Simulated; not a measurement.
# CuO: altered inputs and their outcomes, part 2 of 2

The task, for CuO: alter the input in ways that users do by mistake, and trace each outcome to its cause.

DFT PBEsol, scalar-relativistic, plane waves, PAW. The steps go on from the part before.

The input of step 2, to which the differences refer:

```yaml
crystal:
  lattice:
    - [1.990968, -2.15355, 0.0]
    - [1.990968, 2.15355, 0.0]
    - [0.0, 0.0, 5.155928]
  atoms:
    - { symbol: Cu, position: [0.0, 0.5, 0.0] }
    - { symbol: Cu, position: [0.5, 0.0, 0.5] }
    - { symbol: O, position: [0.5, 0.5, 0.25] }
    - { symbol: O, position: [0.5, 0.5, 0.75] }
basis:
  ecutwfc: 420
kpoints:
  mp_grid: { grid: [14, 14, 8] }
hamiltonian:
  xc: pbesol
scf:
  occupations: { method: gaussian, width: 0.1 }
output:
  forces: true
  stress: true
  eigenvalues: true
  populations: true
  write_density: true
  write_potential: true
  elf: true
  volumetric_format: npy
```

## (4) The cure for trial 1

input.yaml reads:

```yaml
crystal:
  lattice:
    - [1.990968, -2.15355, 0.0]
    - [1.990968, 2.15355, 0.0]
    - [0.0, 0.0, 5.155928]
  atoms:
    - { symbol: Cu, position: [0.0193632819, 0.4903257266, -0.0168491994] }
    - { symbol: Cu, position: [0.4896060755, -0.0048261834, 0.5385832471] }
    - { symbol: O, position: [0.5365465112, 0.4865977151, 0.2599329184] }
    - { symbol: O, position: [0.4983721726, 0.5120607772, 0.7518266359] }
basis:
  ecutwfc: 420
kpoints:
  mp_grid: { grid: [8, 8, 4] }
hamiltonian:
  xc: pbesol
scf:
  occupations: { method: gaussian, width: 0.1 }
output:
  forces: true
  stress: true
  eigenvalues: true
relax:
  adjacent_minimum: "off"
  f_tol: 0.005
  max_steps: 100
  cell: { stress_tol: 0.05 }
```

Run with:

```bash
$ dft run input.yaml --threads 1 --pin off --max-ram 2560MiB --backend cpu --events-out ev --progress --plain --runs-dir out
```

Log:

```text
Warning: RAYON_NUM_THREADS=1 ignored (pool sized by the plan → 1); use --threads N
Engine: dft, x86_64-unknown-linux-gnu
Pseudopotentials: kind: paw
Pseudopotential: Cu, paw, valence charge 19, recommended cutoff 420 eV (normal), Cu.paw
Pseudopotential: O, paw, valence charge 6, recommended cutoff 420 eV (normal), O.paw
Functional definition: PBEsol
  exchange = pbesol_x
  correlation = pbesol_c
Crystal: 4 atoms, lattice volume = 44.214 Å³
Basis set: ecut = 420 eV, 841 PW (Γ), exchange–correlation on 40×40×72 points (8 copies of the dense FFT grid, shifted against one another)
Bands: 30, of which v1, the nominal top of the filled ones, is band 25 counted from 1 (24 counted from 0)
Symmetry: 1 space group operations
Space group: P1 (ITA 1), of the structure as read, at distance tolerance 3.5e-5 Å
k-points: 132 of 256 (time reversal used)
Non-local potential: Cu, projectors of the file, l = 0: 3, l = 1: 2, l = 2: 3, l = 3: 1
Non-local potential: O, projectors of the file, l = 0: 2, l = 1: 2, l = 2: 1
PAW form: soft (Blöchl's): semilocal exchange-correlation on the pseudo side does not see the compensation charge
PAW frozen core: Cu, regenerated for the run's functional, and the local potential with it (the file was generated under x = pbe(κ = 0.804, μ = 0.2195149727645171), c = pbe(β = 0.06672455060314922))
PAW frozen core: O, regenerated for the run's functional, and the local potential with it (the file was generated under x = pbe(κ = 0.804, μ = 0.2195149727645171), c = pbe(β = 0.06672455060314922))
PAW one-centre angular grid: Cu, 590 points (default); XC on 64 Gauss nodes
PAW one-centre angular grid: O, 110 points (default); XC on 64 Gauss nodes
Initial density: superposition of atomic densities (neutral atoms: chi_scale 0, normalization atom), corrected by the library's trained network
Initial wavefunctions: pseudopotential atomic-orbital guess
Functional: x = pbesol(κ = 0.804, μ = 0.12345679012345678), c = pbesol(β = 0.046)
SCF iter   1: F=—  HF=-14296.121769 eV  |F-HF|=—  |Δ(HF+E_count)|=         —  Δρ=1.95e-2  dr2=1.23e-1  ethr=1.77e-3  ⟨swp⟩=5.1  Hψ=13873  notcnv=0
preconditioner: auto → LDOS  [metal: Δε(μ)=0.011 eV  Ē_g=10.972 eV  σ=0.100 eV  W_gap=0.06  n_scr=16 (ndim 8)  ℏωp=32.6 eV  f_vac=0.059  D(μ)=1.62/eV (n_scr^D=16)  β→1.0]
SCF iter   2: F=—  HF=-14296.162451 eV  |F-HF|=—  |Δ(HF+E_count)|=   4.07e-2  Δρ=3.04e-2  dr2=2.19e-1  ethr=2.46e-4  ⟨swp⟩=2.2  Hψ=8900  notcnv=0  defer=46  recentre
SCF iter   3: F=—  HF=-14296.088234 eV  |F-HF|=—  |Δ(HF+E_count)|=   7.42e-2  Δρ=3.51e-3  dr2=4.06e-3  ethr=2.46e-4  ⟨swp⟩=2.0  Hψ=7540  notcnv=0  defer=46
SCF iter   4: F=—  HF=-14296.087200 eV  |F-HF|=—  |Δ(HF+E_count)|=   1.03e-3  Δρ=1.11e-3  dr2=3.74e-4  ethr=8.12e-6  ⟨swp⟩=2.1  Hψ=6789  notcnv=0  defer=43
SCF iter   5: F=—  HF=-14296.087165 eV  |F-HF|=—  |Δ(HF+E_count)|=   3.50e-5  Δρ=3.37e-4  dr2=3.44e-5  ethr=7.47e-7  ⟨swp⟩=1.8  Hψ=5099  notcnv=0  defer=43
SCF iter   6: F=—  HF=-14296.087132 eV  |F-HF|=—  |Δ(HF+E_count)|=   3.23e-5  Δρ=8.72e-5  dr2=1.90e-6  ethr=6.88e-8  ⟨swp⟩=2.2  Hψ=5493  notcnv=0  defer=43
SCF iter   7: F=—  HF=-14296.087132 eV  |F-HF|=—  |Δ(HF+E_count)|=   1.56e-7  Δρ=5.23e-5  dr2=8.02e-7  ethr=3.80e-9  ⟨swp⟩=2.2  Hψ=5672  notcnv=0  defer=43
SCF iter   8: F=-14296.087132 eV  HF=-14296.087132 eV  |F-HF|=1.82e-9  |Δ(HF+E_count)|=   7.22e-8  Δρ=6.14e-6  dr2=8.11e-9  ethr=2.00e-10  ⟨swp⟩=4.2  Hψ=15270  notcnv=0
SCF 1 converged in 8 iterations: F = -14296.087132 eV  dr2 = 8.11e-9
relax step   1: F+E_penalty+E_count = -14296.08713214 eV  Δ(F+E_penalty+E_count) = +0.000e0 eV  max|allowed force component| = 3.050e0 eV/Å  Δτ_max = 0.0000 Å  P = -2.267 GPa  Ω = 44.214 Å³  (8 SCF iters, dr2 threshold 1.00e-7 eV, accepted)
Crystal: 4 atoms, lattice volume = 43.455 Å³
Basis set: ecut = 420 eV, 833 PW (Γ), exchange–correlation on 40×40×72 points (8 copies of the dense FFT grid, shifted against one another)
Initial density: handed on by an earlier stage of this run
Initial wavefunctions: those handed on with the density
iter 1 solved again at ethr=1.03e-4 eV; its pass at ethr=3.10e-3 eV (dr2=5.14e-2 eV) is discarded
SCF iter   1: F=—  HF=-14296.373670 eV  |F-HF|=—  |Δ(HF+E_count)|=         —  Δρ=1.58e-2  dr2=5.17e-2  ethr=1.03e-4  ⟨swp⟩=1.0  Hψ=18293  notcnv=0
preconditioner: auto → LDOS  [metal: Δε(μ)=0.035 eV  Ē_g=11.137 eV  σ=0.100 eV  W_gap=0.20  n_scr=16 (ndim 8)  ℏωp=32.8 eV  f_vac=0.038  D(μ)=1.63/eV (n_scr^D=16)  β→1.0]
SCF iter   2: F=—  HF=-14296.369023 eV  |F-HF|=—  |Δ(HF+E_count)|=   4.65e-3  Δρ=2.32e-3  dr2=1.40e-3  ethr=1.03e-4  ⟨swp⟩=2.2  Hψ=6354  notcnv=0
SCF iter   3: F=—  HF=-14296.368784 eV  |F-HF|=—  |Δ(HF+E_count)|=   2.39e-4  Δρ=1.77e-3  dr2=8.77e-4  ethr=2.79e-6  ⟨swp⟩=2.0  Hψ=6873  notcnv=0
SCF iter   4: F=—  HF=-14296.368581 eV  |F-HF|=—  |Δ(HF+E_count)|=   2.03e-4  Δρ=7.28e-4  dr2=1.65e-4  ethr=1.75e-6  ⟨swp⟩=2.0  Hψ=5859  notcnv=0
SCF iter   5: F=—  HF=-14296.368521 eV  |F-HF|=—  |Δ(HF+E_count)|=   6.04e-5  Δρ=2.93e-4  dr2=2.40e-5  ethr=3.30e-7  ⟨swp⟩=2.0  Hψ=5927  notcnv=0
SCF iter   6: F=—  HF=-14296.368517 eV  |F-HF|=—  |Δ(HF+E_count)|=   4.08e-6  Δρ=9.02e-5  dr2=2.30e-6  ethr=4.80e-8  ⟨swp⟩=2.1  Hψ=5613  notcnv=0
SCF iter   7: F=—  HF=-14296.368516 eV  |F-HF|=—  |Δ(HF+E_count)|=   3.19e-7  Δρ=4.74e-5  dr2=6.44e-7  ethr=8.00e-10  ⟨swp⟩=5.0  Hψ=16272  notcnv=0
SCF iter   8: F=-14296.368516 eV  HF=-14296.368516 eV  |F-HF|=1.80e-8  |Δ(HF+E_count)|=   9.30e-8  Δρ=9.25e-6  dr2=2.11e-8  ethr=8.00e-10  ⟨swp⟩=4.6  Hψ=13258  notcnv=0
SCF 2 converged in 8 iterations: F = -14296.368516 eV  dr2 = 2.11e-8
relax step   2: F+E_penalty+E_count = -14296.36851617 eV  Δ(F+E_penalty+E_count) = -2.814e-1 eV  max|allowed force component| = 2.062e0 eV/Å  Δτ_max = 0.0619 Å  P = -1.123 GPa  Ω = 43.455 Å³  energy of the carried Pulay correction = +3.168e-3 eV  (8 SCF iters, dr2 threshold 4.00e-7 eV, accepted)
Crystal: 4 atoms, lattice volume = 42.271 Å³
Basis set: ecut = 420 eV, 821 PW (Γ), exchange–correlation on 40×40×72 points (8 copies of the dense FFT grid, shifted against one another)
iter 1 solved again at ethr=3.38e-4 eV; its pass at ethr=3.10e-3 eV (dr2=1.69e-1 eV) is discarded
SCF iter   1: F=—  HF=-14296.576679 eV  |F-HF|=—  |Δ(HF+E_count)|=         —  Δρ=2.79e-2  dr2=1.70e-1  ethr=3.38e-4  ⟨swp⟩=1.7  Hψ=19459  notcnv=0
preconditioner: auto → LDOS  [metal: Δε(μ)=0.004 eV  Ē_g=11.329 eV  σ=0.100 eV  W_gap=0.02  n_scr=16 (ndim 8)  ℏωp=33.3 eV  f_vac=0.025  D(μ)=1.66/eV (n_scr^D=16)  β→1.0]
SCF iter   2: F=—  HF=-14296.565766 eV  |F-HF|=—  |Δ(HF+E_count)|=   1.09e-2  Δρ=7.38e-3  dr2=1.20e-2  ethr=3.38e-4  ⟨swp⟩=2.1  Hψ=6208  notcnv=0
SCF iter   3: F=—  HF=-14296.565583 eV  |F-HF|=—  |Δ(HF+E_count)|=   1.83e-4  Δρ=7.29e-3  dr2=1.27e-2  ethr=2.40e-5  ⟨swp⟩=2.0  Hψ=7879  notcnv=0
SCF iter   4: F=—  HF=-14296.561951 eV  |F-HF|=—  |Δ(HF+E_count)|=   3.63e-3  Δρ=1.13e-3  dr2=3.53e-4  ethr=2.40e-5  ⟨swp⟩=2.0  Hψ=6434  notcnv=0
SCF iter   5: F=—  HF=-14296.561845 eV  |F-HF|=—  |Δ(HF+E_count)|=   1.06e-4  Δρ=2.33e-4  dr2=1.26e-5  ethr=7.05e-7  ⟨swp⟩=2.0  Hψ=6420  notcnv=0
SCF iter   6: F=—  HF=-14296.561846 eV  |F-HF|=—  |Δ(HF+E_count)|=   4.94e-7  Δρ=1.28e-4  dr2=4.98e-6  ethr=2.52e-8  ⟨swp⟩=2.5  Hψ=6917  notcnv=0
SCF iter   7: F=-14296.561845 eV  HF=-14296.561845 eV  |F-HF|=2.83e-7  |Δ(HF+E_count)|=   3.53e-7  Δρ=3.26e-5  dr2=2.74e-7  ethr=8.00e-10  ⟨swp⟩=4.4  Hψ=16302  notcnv=0
SCF 3 converged in 7 iterations: F = -14296.561845 eV  dr2 = 2.74e-7
relax step   3: F+E_penalty+E_count = -14296.56184517 eV  Δ(F+E_penalty+E_count) = -1.933e-1 eV  max|allowed force component| = 2.759e-2 eV/Å  Δτ_max = 0.1065 Å  P = +0.160 GPa  Ω = 42.271 Å³  energy of the carried Pulay correction = +8.226e-3 eV  (7 SCF iters, dr2 threshold 4.00e-7 eV, accepted)
[... from here on, the SCF cycles and remarks between the steps are left out ...]
relax step   4: F+E_penalty+E_count = -14296.57417877 eV  Δ(F+E_penalty+E_count) = -1.233e-2 eV  max|allowed force component| = 2.466e-3 eV/Å  Δτ_max = 0.0018 Å  P = -0.287 GPa  Ω = 42.719 Å³  energy of the carried Pulay correction = +6.298e-3 eV  (5 SCF iters, dr2 threshold 4.00e-7 eV, accepted)
relax step   5: F+E_penalty+E_count = -14296.57466585 eV  Δ(F+E_penalty+E_count) = -4.871e-4 eV  max|allowed force component| = 5.817e-4 eV/Å  Δτ_max = 0.0020 Å  P = +0.125 GPa  Ω = 42.648 Å³  energy of the carried Pulay correction = +6.599e-3 eV  (5 SCF iters, dr2 threshold 4.00e-7 eV, accepted)
relax step   6: F+E_penalty+E_count = -14296.57456000 eV  Δ(F+E_penalty+E_count) = +1.058e-4 eV  max|allowed force component| = 1.572e-4 eV/Å  Δτ_max = 0.0009 Å  P = +0.003 GPa  Ω = 42.677 Å³  energy of the carried Pulay correction = +6.477e-3 eV  (5 SCF iters, dr2 threshold 7.01e-8 eV, accepted)
relax step   7: F+E_penalty+E_count = -14296.57001188 eV  Δ(F+E_penalty+E_count) = +4.548e-3 eV  max|allowed force component| = 1.692e-4 eV/Å  Δτ_max = 0.0000 Å  P = -0.158 GPa  Ω = 42.677 Å³  stress off target by 3.12e-1 GPa  SCF on the basis re-selected at this cell (its energy is not comparable with the rows above)  (8 SCF iters)
relax step   8: F+E_penalty+E_count = -14296.57050736 eV  Δ(F+E_penalty+E_count) = -4.955e-4 eV  max|allowed force component| = 1.139e-4 eV/Å  Δτ_max = 0.0003 Å  P = +0.007 GPa  Ω = 42.642 Å³  energy of the carried Pulay correction = +1.471e-4 eV  (5 SCF iters, dr2 threshold 2.44e-7 eV, accepted)
relax step   9: F+E_penalty+E_count = -14296.57052174 eV  Δ(F+E_penalty+E_count) = -1.438e-5 eV  max|allowed force component| = 1.081e-4 eV/Å  Δτ_max = 0.0000 Å  P = +0.007 GPa  Ω = 42.642 Å³  stress off target by 7.68e-2 GPa  SCF on the basis re-selected at this cell (its energy is not comparable with the rows above)  (6 SCF iters)
relax step  10: F+E_penalty+E_count = -14296.57057349 eV  Δ(F+E_penalty+E_count) = -5.175e-5 eV  max|allowed force component| = 4.494e-5 eV/Å  Δτ_max = 0.0001 Å  P = +0.001 GPa  Ω = 42.644 Å³  energy of the carried Pulay correction = -1.050e-5 eV  (3 SCF iters, dr2 threshold 1.48e-8 eV, accepted)
iter 1 solved again at ethr=7.69e-8 eV; its pass at ethr=3.10e-3 eV (dr2=3.84e-5 eV) is discarded
SCF iter   1: F=—  HF=-14296.570589 eV  |F-HF|=—  |Δ(HF+E_count)|=         —  Δρ=2.47e-5  dr2=3.13e-8  ethr=7.69e-8  ⟨swp⟩=3.0  Hψ=24154  notcnv=0
preconditioner: auto → LDOS  [metal: Δε(μ)=0.015 eV  Ē_g=11.315 eV  σ=0.100 eV  W_gap=0.09  n_scr=16 (ndim 8)  ℏωp=33.2 eV  f_vac=0.031  D(μ)=1.65/eV (n_scr^D=16)  β→1.0]
SCF iter   2: F=—  HF=-14296.570546 eV  |F-HF|=—  |Δ(HF+E_count)|=   4.30e-5  Δρ=9.43e-6  dr2=1.88e-8  ethr=6.25e-11  ⟨swp⟩=2.0  Hψ=7315  notcnv=0
SCF iter   3: F=—  HF=-14296.570546 eV  |F-HF|=—  |Δ(HF+E_count)|=   4.50e-9  Δρ=6.14e-6  dr2=8.24e-9  ethr=3.77e-11  ⟨swp⟩=2.0  Hψ=7237  notcnv=0
SCF iter   4: F=—  HF=-14296.570546 eV  |F-HF|=—  |Δ(HF+E_count)|=   2.14e-9  Δρ=1.97e-6  dr2=8.48e-10  ethr=1.65e-11  ⟨swp⟩=2.3  Hψ=6050  notcnv=0
SCF iter   5: F=-14296.570546 eV  HF=-14296.570546 eV  |F-HF|=4.00e-11  |Δ(HF+E_count)|=  2.22e-10  Δρ=3.96e-7  dr2=3.51e-11  ethr=1.00e-12  ⟨swp⟩=3.0  Hψ=16062  notcnv=0
SCF 11 converged in 5 iterations: F = -14296.570546 eV  dr2 = 3.51e-11
relax step  11: F+E_penalty+E_count = -14296.57054645 eV  Δ(F+E_penalty+E_count) = +2.704e-5 eV  max|allowed force component| = 3.801e-5 eV/Å  Δτ_max = 0.0000 Å  P = +0.002 GPa  Ω = 42.644 Å³  stress off target by 4.04e-2 GPa  SCF on the basis re-selected at this cell (its energy is not comparable with the rows above)  (5 SCF iters)
basis re-selected at this cell: Δ(F+E_penalty+E_count) = +2.704e-5 eV, ΔP = +0.001 GPa vs the last step (what re-selecting the basis moved, of the pressure what is left beyond the Pulay correction that the steps carried, after the strain that the cell walked since its last selection, with what the two solves' SCF thresholds leave and, on support functions, any second-order correction that the steps lacked; it is no measure of the basis error at this ecutwfc). This SCF's stress stands 4.04e-2 GPa from its target on what of the cell is left free (relax.cell.stress_tol is 5.00e-2 GPa) and its largest allowed force component is 3.80e-5 eV/Å (relax.f_tol is 5.00e-3 eV/Å): within both
SCF converged after 5 iterations
Free energy (F): -14296.570546 eV
Harris-Foulkes:  -14296.570546 eV  (|F-HF|=4.00e-11)
Internal energy: -14296.562318 eV  (E = F + TS)
E sigma→0 (E₀):  -14296.566432 eV
Entropy (-TS):   -0.008229 eV (-2.057 meV/atom)
Fermi energy:    11.461697 eV
--- Per-component energies (eV) ---
  E_band       = -903.931161
  E_kinetic    = 942.110594
  E_local      = -10011.257854  (includes V_loc(G=0)·N_el)
  E_nonlocal   = 879.643801
  E_hartree    = 4329.966635
  E_xc         = -320.959020
  E_vxc        = -414.120002  (∫ρ·V_xc dr)
  E_paw        = -3552.150031  (= ΣΔE_a)
  E_vpaw       = -960.245693  (= ΣTr[D̂ρ^β])
  E_aug_tail   = 0.005448  (compensation charges beyond the density's cutoff)
  E_ewald      = -6564.404871
  E_core_change = 0.482980  (= ΣΔE_core)
  E_smearing   = -0.008229  (= −TS)
  E_closure    = -0.000000  (closes the sum)
  Σ components = -14296.570546   (vs F -14296.570546, Δ=0.00e0)
--- Forces (eV/Å), atoms counted from 1 ---
  atom   1  Cu     0.00000213    -0.00000131     0.00001256
  atom   2  Cu    -0.00000595    -0.00000848    -0.00000871
  atom   3  O      0.00000137    -0.00002827     0.00001830
  atom   4  O      0.00000246     0.00003800    -0.00002208
  max |Σ_I F_I| component: 7.39e-8 eV/Å
--- Stress (GPa, compression-positive) ---
        0.040438       0.000010       0.000103
        0.000010      -0.036232       0.000011
        0.000103       0.000011       0.001168
  P = ⅓ Tr σ = 0.0018 GPa (0.018 kbar)
--- Band table (eV; the first three rows and the last of 132) ---
  k-point 0: bands = ["-101.0904", "-101.0899", "-58.7374", "-58.7374", "-58.7013", "-58.6943", "-58.4025", "-58.4024", "-8.7008", "-7.2583", "2.8209", "5.6774", "5.6905", "7.4536", "7.7572", "7.7586", "7.9414", "8.2801", "8.7321", "8.9288", "8.9338", "8.9608", "9.0573", "9.4356", "12.1283", "12.1432", "12.8591", "17.3973", "18.8092", "24.6608"]
  k-point 1: bands = ["-101.0903", "-101.0900", "-58.7374", "-58.7374", "-58.7002", "-58.6953", "-58.4024", "-58.4024", "-8.5243", "-7.5145", "3.4544", "5.6999", "5.7096", "6.9704", "7.5075", "7.5075", "7.6578", "7.9354", "8.9225", "8.9749", "9.0431", "9.2864", "9.3697", "9.3759", "11.8623", "11.8747", "13.6114", "16.2651", "20.4797", "24.8468"]
  k-point 2: bands = ["-101.0901", "-101.0901", "-58.7374", "-58.7374", "-58.6978", "-58.6978", "-58.4024", "-58.4024", "-8.0576", "-8.0576", "5.0594", "5.0594", "5.7275", "5.7276", "7.3271", "7.3271", "7.8391", "7.8391", "9.0088", "9.0089", "9.0435", "9.0435", "9.8209", "9.8209", "11.5240", "11.5240", "14.9210", "14.9210", "23.0818", "23.0818"]
  k-point 131: bands = ["-101.0887", "-101.0887", "-58.7511", "-58.7511", "-58.6952", "-58.6952", "-58.4132", "-58.4132", "-7.2021", "-7.2021", "5.2400", "5.2400", "5.3363", "5.3364", "5.6730", "5.6730", "8.3730", "8.3730", "8.9997", "8.9997", "9.4218", "9.4218", "9.9807", "9.9807", "10.9290", "10.9290", "15.2107", "15.2107", "22.1823", "22.1824"]
--- Relaxed structure (8 steps of the walk, 8 accepted, 3 SCFs on fresh bases) ---
  F+E_penalty+E_count = -14296.57054645 eV   max|allowed force component| = 3.801e-5 eV/Å   (the final SCF, on the basis selected at the relaxed cell)
  cell:  # Å, volume = 42.6443 Å³
    - [2.0397374295774107, -2.0520837139503723, 1.3150398099372614e-5]
    - [2.039735634483028, 2.0520820543764255, 1.1989148222464542e-5]
    - [3.2551424932007245e-5, -1.39010488619881e-6, 5.094040436419636]
  atoms:
    - { symbol: Cu, position: [0.010972000706331744, 0.49603943950901974, 0.008373282252226302] }
    - { symbol: Cu, position: [0.5109719246600313, -0.003960320218703431, 0.5083734883668297] }
    - { symbol: O, position: [0.5109672962963528, 0.49604397380488296, 0.25837315737270333] }
    - { symbol: O, position: [0.5109768195372844, 0.4960349424048006, 0.7583736740082409] }
```

Run time: 66 s. Hardware: 1 thread of Oxide Virtual Turin-like (Zen 5), shared host; peak memory 0.46 GiB.

The steps of the relaxation:

| step | E - E(step 1) (eV/cell) | largest force component (eV/Å) | pressure (GPa) | volume (Å³) |
| --- | --- | --- | --- | --- |
| 1 | 0.0000 | 3.0496 | -2.27 | 44.21 |
| 2 | -0.2814 | 2.0625 | -1.12 | 43.46 |
| 3 | -0.4747 | 0.0276 | 0.16 | 42.27 |
| 4 | -0.4870 | 0.0025 | -0.29 | 42.72 |
| 5 | -0.4875 | 0.0006 | 0.13 | 42.65 |
| 6 | -0.4874 | 0.0002 | 0.00 | 42.68 |
| 7 | -0.4829 | 0.0002 | -0.16 | 42.68 |
| 8 | -0.4834 | 0.0001 | 0.01 | 42.64 |
| 9 | -0.4834 | 0.0001 | 0.01 | 42.64 |
| 10 | -0.4834 | 0.0000 | 0.00 | 42.64 |
| 11 | -0.4834 | 0.0000 | 0.00 | 42.64 |

Step 1 is the start. Steps 7, 9, 11 each repeat the geometry before them on a plane-wave basis chosen anew, so the energy can jump there without any move.

|  | before | after | change |
| --- | --- | --- | --- |
| a (Å) | 2.933 | 2.893 | -1.3 % |
| b (Å) | 2.933 | 2.893 | -1.3 % |
| c (Å) | 5.156 | 5.094 | -1.2 % |
| γ (°) | 94.49 | 90.35 | -4.4 % |
| volume (Å³/atom) | 11.05 | 10.66 | -3.5 % |
| shortest distance (Å) | 1.795 | 1.927 | +7.4 % |
| space group (0.01 Å) | P1 | Cccm | changed |

Result: -3574.1416 eV/atom at zero smearing, volume 10.66 Å³/atom and no gap on the mesh.

## (5) Trial 2: an altered input

input.yaml reads:

```yaml
crystal:
  lattice:
    - [3.7623857424, -4.0696213176, 0.0]
    - [3.7623857424, 4.0696213176, 0.0]
    - [0.0, 0.0, 9.7432957215]
  atoms:
    - { symbol: Cu, position: [0.0, 0.5, 0.0] }
    - { symbol: Cu, position: [0.5, 0.0, 0.5] }
    - { symbol: O, position: [0.5, 0.5, 0.25] }
    - { symbol: O, position: [0.5, 0.5, 0.75] }
basis:
  ecutwfc: 420
kpoints:
  mp_grid: { grid: [4, 4, 2] }
hamiltonian:
  xc: pbesol
scf:
  occupations: { method: gaussian, width: 0.1 }
  max_iter: 63
output:
  forces: true
  stress: true
  eigenvalues: true
```

Run with:

```bash
$ dft run input.yaml --threads 1 --pin off --max-ram 2560MiB --backend cpu --events-out ev --progress --plain --runs-dir out
```

Log (excerpt; [...] marks lines left out):

```text
Warning: RAYON_NUM_THREADS=1 ignored (pool sized by the plan → 1); use --threads N
[...]
Pseudopotentials: kind: paw
Pseudopotential: Cu, paw, valence charge 19, recommended cutoff 420 eV (normal), Cu.paw
Pseudopotential: O, paw, valence charge 6, recommended cutoff 420 eV (normal), O.paw
Functional definition: PBEsol
[...]
Crystal: 4 atoms, lattice volume = 298.369 Å³
Basis set: ecut = 420 eV, 5849 PW (Γ), exchange–correlation on 80×80×144 points (8 copies of the dense FFT grid, shifted against one another)
Bands: 30, of which v1, the nominal top of the filled ones, is band 25 counted from 1 (24 counted from 0)
Symmetry: 8 space group operations
Space group: Cccm (ITA 66), of the structure as read, at distance tolerance 6.7e-5 Å
k-points: 14 of 32
[...]
SCF iter   1: F=—  HF=-14279.860779 eV  |F-HF|=—  |Δ(HF+E_count)|=         —  Δρ=2.11e-2  dr2=2.30e0  ethr=1.77e-3  ⟨swp⟩=5.1  Hψ=1577  notcnv=0
[...]
SCF iter  11: F=-14279.744108 eV  HF=-14279.744108 eV  |F-HF|=5.91e-8  |Δ(HF+E_count)|=   2.99e-6  Δρ=3.51e-6  dr2=2.23e-8  ethr=2.00e-10  ⟨swp⟩=3.5  Hψ=1673  notcnv=0
[...]
SCF converged after 11 iterations
Free energy (F): -14279.744108 eV
[...]
E sigma→0 (E₀):  -14279.669618 eV
Entropy (-TS):   -0.148981 eV (-37.245 meV/atom)
Fermi energy:    -3.533372 eV
[...]
--- Forces (eV/Å), atoms counted from 1 ---
  atom   1  Cu     0.00000000     0.00000000     0.00000000
  atom   2  Cu     0.00000000     0.00000000     0.00000000
  atom   3  O      0.00000000     0.00000000     0.00000000
  atom   4  O      0.00000000     0.00000000    -0.00000000
[...]
--- Stress (GPa, compression-positive) ---
       -1.868783       0.000000       0.000000
        0.000000      -2.133394       0.000000
        0.000000       0.000000      -3.021019
  P = ⅓ Tr σ = -2.3411 GPa (-23.411 kbar)
--- Band table (eV; the first three rows and the last of 14) ---
[...]
```

Wall time 3.9 s (1 thread of Oxide Virtual Turin-like (Zen 5), shared host); peak memory 0.54 GiB.

Cause: The run finishes without an error. The fault is lattice vectors in bohr read as angstrom. Every length is 1.89 times too long, so the atoms are nearly free. It gives an energy at zero smearing 4.21 eV per atom above the sound run's and a pressure of -2.3 GPa against -6.1. Remedy: the vectors in angstrom.

## (6) Summary of results

What follows sums up all 2 parts.

| quantity | value |
| --- | --- |
| trial 1 | a relaxation cut at too few steps: not converged |
| trial 2 | lattice vectors in bohr read as angstrom: converged, wrong result |

In words: Of the 2 altered inputs in this session: 1 not converged or ended by an error and 1 finished with a wrong result. Those that finish are the dangerous kind: their numbers look like results, and only the log's warnings or a comparison with a sound run give them away. The final runs have no spin polarisation, so a magnetic state may lie lower.
